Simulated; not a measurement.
**GaAs+ (quartet): one geometry, many settings at distance Ga1–As2 = 3.004 Å**

What do other methods and options give for GaAs+ (quartet) at this geometry, and how long do they take?

The runs use an electronic-structure code, Gaussian basis; the settings change from run to run.

18 further runs of the same task are left out: 1 for a known fault of the program, 15 that didn't finish, 2 set aside as unsound or not needed. Runs told in other sessions of the task aren't counted.

## (1) What is computed

The geometry derives from a PBE0/def2-TZVP stationary point (not a proven minimum). One bond is set to the value named and the two fragments are kept rigid. No spin-orbit coupling is included. The filled d shell of Ga, As may be among the frozen orbitals whatever the setting's name suggests.

2 atoms, charge 1, spin multiplicity 4.

Atoms are counted from 1 here; the program's logs count them from 0.

No contacts short enough for the rule that draws bonds.

Coordinates:

```xyz
2
AsGa
Ga    0.0000    0.0000    0.0000
As    0.0000    0.0000    3.0040
```

## (2) HF (ROHF)/6-31G

Contents of in.yaml:

```yaml
crystal:
  periodic: [false, false, false]
  atoms:
    - {symbol: Ga, position_ang: [0.000000, 0.000000, 0.000000]}
    - {symbol: As, position_ang: [0.000000, 0.000000, 3.004000]}
basis:
  gaussian: {orbitals: 6-31G}
total_charge: 1
magnetization: {spin_polarized: false, initial_magnetization: 3}
hamiltonian: {xc: hf}
output: {orbitals: {seedname: orbitals}}
```

On the command line:

```console
$ dft run in.yaml --threads 1 --pin off --events-out ev --progress --plain --max-ram 2393MiB
```

Output:

```text
Functional definition: HF
  name "HF"
  cite "Fock, Z. Phys. 61, 126 (1930) doi:10.1007/BF01340294"
  parent pbe
  exchange = exact_x
  correlation = 0
506 factors; integrals over basis functions are off by at most 5.7e-4 eV
mean field evaluation 1: about -113104.8249 eV, gradient 9.6e0 eV
mean field evaluation 2: about -113104.8331 eV, gradient 9.6e0 eV
mean field evaluation 4: about -113105.6569 eV, gradient 1.3e0 eV
mean field evaluation 8: about -113105.6981 eV, gradient 2.6e-1 eV
mean field -113105.69920223 eV, -4156.5577798855 hartree, gradient 2.0e-5 eV, S^2 3.750000; 0 other end points of the search recorded, 0 dependent functions left out
reference -113105.69920223 eV, -4156.5577798855 hartree; 33, 30 occupied and 25, 28 virtual orbitals, 506 factors
Total energy: -113105.69920223 eV, -4156.5577798855 hartree
```

It took 0.87 s on 1 thread of Arm Neoverse V1, shared host.

## (3) CASSCF(7,7)/6-31G

in.yaml: that of step 2 with these lines changed.

```diff
@@ -9,3 +9,3 @@
 magnetization: {spin_polarized: false, initial_magnetization: 3}
-hamiltonian: {xc: hf}
-output: {orbitals: {seedname: orbitals}}
+correlation: {active_space: {window: {electrons: 7, orbitals: 7}, states: [{multiplicity: 4, weights: [1, 1, 1]}]}}
+scf: {lower_state_search: full}
```

Launched as before.

Output, shortened:

```text
Functional definition: HF
  name "HF"
  cite "Fock, Z. Phys. 61, 126 (1930) doi:10.1007/BF01340294"
  parent pbe
[...]
837 factors; integrals over basis functions are off by at most 1.0e-7 eV
[...]
mean field -113105.69925039 eV, -4156.5577816552 hartree, gradient 8.7e-6 eV, S^2 3.750000; 6 other end points of the search recorded, 0 dependent functions left out
reference -113105.69925039 eV, -4156.5577816552 hartree; 33, 30 occupied and 25, 28 virtual orbitals, 837 factors
state -113106.24802678 eV, -4156.5779488157 hartree
state -113102.67665158 eV, -4156.4467031980 hartree
state -113102.67665158 eV, -4156.4467031980 hartree
Total energy: -113103.86710998 eV, -4156.4904517372 hartree
```

It took 6 s on 1 thread of Arm Neoverse V1, shared host.

From the report: 441 determinants; active occupations (of the averaged states) 1.99, 1.77, 1.00, 1.00, 0.53, 0.35, 0.35.

## (4) BCCD(T) on ROHF/cc-pVDZ

Contents of in.yaml:

```yaml
crystal:
  periodic: [false, false, false]
  atoms:
    - {symbol: Ga, position_ang: [0.000000, 0.000000, 0.000000]}
    - {symbol: As, position_ang: [0.000000, 0.000000, 3.004000]}
basis:
  gaussian: {orbitals: cc-pVDZ}
total_charge: 1
magnetization: {spin_polarized: false, initial_magnetization: 3}
correlation: {method: bccd_t, electrons: outside_noble_gas, diis_vectors: 1}
```

The command is unchanged.

Output, shortened:

```text
Functional definition: HF
  name "HF"
  cite "Fock, Z. Phys. 61, 126 (1930) doi:10.1007/BF01340294"
  parent pbe
[...]
650 factors; integrals over basis functions are off by at most 8.5e-4 eV
[...]
mean field -113122.06474078 eV, -4157.1592023343 hartree, gradient 2.4e-6 eV, S^2 3.750000; 0 other end points of the search recorded, 0 dependent functions left out
[...]
28 core orbitals not correlated: weight in the atoms' cores, before any rotation towards them, 1.000 or more for the frozen orbitals, at most 0.000 for the correlated occupied ones
reference -113122.06474078 eV, -4157.1592023343 hartree; 5, 2 occupied and 21, 24 virtual orbitals, 650 factors
second order -2.30497881 eV of doubles, -0.01409272 eV of singles
cycle   1  -2.84670232 eV  change   -5.3e-1 eV  update   6.7e-2
[...]
cycle  13  -3.05450264 eV  change   -8.1e-7 eV  update   6.7e-6
perturbative correction -0.05211219 eV, -0.0019150877 hartree
Total energy: -113125.17135562 eV, -4157.2733683237 hartree
```

It took 2.1 s on 1 thread of Arm Neoverse V1, shared host.

From the report: correlation -3.1066 eV; largest double amplitude 0.07.

## (5) MP2 on ROHF/cc-pVDZ

in.yaml: that of step 4 with these lines changed.

```diff
@@ -9,2 +9,3 @@
 magnetization: {spin_polarized: false, initial_magnetization: 3}
-correlation: {method: bccd_t, electrons: outside_noble_gas, diis_vectors: 1}
+correlation: {method: mp2, electrons: outside_noble_gas}
+output: {forces: true}
```

Same command.

Output, shortened:

```text
Functional definition: HF
  name "HF"
  cite "Fock, Z. Phys. 61, 126 (1930) doi:10.1007/BF01340294"
  parent pbe
[...]
650 factors; integrals over basis functions are off by at most 8.5e-4 eV
[...]
mean field -113122.06474078 eV, -4157.1592023343 hartree, gradient 2.4e-6 eV, S^2 3.750000; 0 other end points of the search recorded, 0 dependent functions left out
[...]
28 core orbitals not correlated: weight in the atoms' cores, before any rotation towards them, 1.000 or more for the frozen orbitals, at most 0.000 for the correlated occupied ones
reference -113122.06474078 eV, -4157.1592023343 hartree; 5, 2 occupied and 21, 24 virtual orbitals, 650 factors
second order -2.30497881 eV of doubles, -0.01409272 eV of singles
[...]
Total energy: -113124.38381231 eV, -4157.2444266410 hartree
Atom 0 at     0.000000     0.000000     0.000000 Å, force    -0.000000    -0.000000     0.000449 eV/Å
Atom 1 at     0.000000     0.000000     3.004000 Å, force    -0.000000     0.000000    -0.000449 eV/Å
Dipole moment:     0.000000     0.000000    -0.842843 e Å
```

Run time: 2.9 s. Hardware: 1 thread of Arm Neoverse V1, shared host.

## (6) NEVPT4(SD)(5,8)/cc-pVDZ

in.yaml: that of step 5 with these lines changed.

```diff
@@ -9,3 +9,2 @@
 magnetization: {spin_polarized: false, initial_magnetization: 3}
-correlation: {method: mp2, electrons: outside_noble_gas}
-output: {forces: true}
+correlation: {method: fic_nevpt4_sd, electrons: outside_noble_gas, active_space: {window: {electrons: 5, orbitals: 8}}}
```

Launched as before.

Output, shortened:

```text
Functional definition: HF
  name "HF"
  cite "Fock, Z. Phys. 61, 126 (1930) doi:10.1007/BF01340294"
  parent pbe
[...]
650 factors; integrals over basis functions are off by at most 8.5e-4 eV
[...]
mean field -113122.06474078 eV, -4157.1592023343 hartree, gradient 2.4e-6 eV, S^2 3.750000; 0 other end points of the search recorded, 0 dependent functions left out
reference -113122.06474078 eV, -4157.1592023343 hartree; 33, 30 occupied and 21, 24 virtual orbitals, 650 factors
state -113123.04923317 eV, -4157.1953817622 hartree
state -113123.04923317 eV, -4157.1953817622 hartree; corrected -113125.19124195 eV, -4157.2740991329 hartree
state -113123.04492875 eV, -4157.1952235777 hartree
state -113123.04492875 eV, -4157.1952235777 hartree; corrected -113125.18820684 eV, -4157.2739875948 hartree
state -113123.04923317 eV, -4157.1953817622 hartree; corrected -113125.19124195 eV, -4157.2740991329 hartree
[...]
Total energy: -113125.19124195 eV, -4157.2740991329 hartree
```

Wall time 9 s (1 thread of Arm Neoverse V1, shared host).

From the report: 280 determinants; active occupations 1.90, 1.00, 1.00, 1.00, 0.03, 0.03, 0.03, 0.00.

## (7) The runs in one table

Where basis and cores are those of an earlier FCI/cc-pVDZ run (-113125.1888 eV), and the records show the same count of frozen orbitals and kind of state, the miss against it is given; a blank cell means that this couldn't be shown.

| level | correlated | functions | energy (eV) | from FCI (meV) | time |
| --- | --- | --- | --- | --- | --- |
| HF (ROHF)/6-31G |  | 58 | -113105.6992 |  | 0.87 s |
| CASSCF(7,7)/6-31G (mean of several states) |  | 58 | -113103.8671 |  | 6 s |
| BCCD(T) on ROHF/cc-pVDZ | outside noble gas | 54 | -113125.1714 | 17.4 | 2.1 s |
| MP2 on ROHF/cc-pVDZ | outside noble gas | 54 | -113124.3838 | 805.0 | 2.9 s |
| NEVPT4(SD)(5,8)/cc-pVDZ | outside noble gas | 54 | -113125.1912 | -2.5 | 9 s |

## (8) What came out

| quantity | value |
| --- | --- |
| runs | 5 |
| quickest | HF (ROHF)/6-31G, 0.87 s |
| slowest | NEVPT4(SD)(5,8)/cc-pVDZ, 9 s |

In words: Total energies in different bases, with other cores or another treatment of relativity can't be set against each other. «valence» and «outside noble gas» are the program's key words; the logs give how many orbitals each freezes, and for Ga to Kr the 3d shell needn't follow the word's plain sense. NEVPT4(SD)(5,8)/cc-pVDZ took 10 times as long as HF (ROHF)/6-31G; the jobs differ in more than the method. Among the correlated runs with a miss given, it spans -2 to +805 meV.
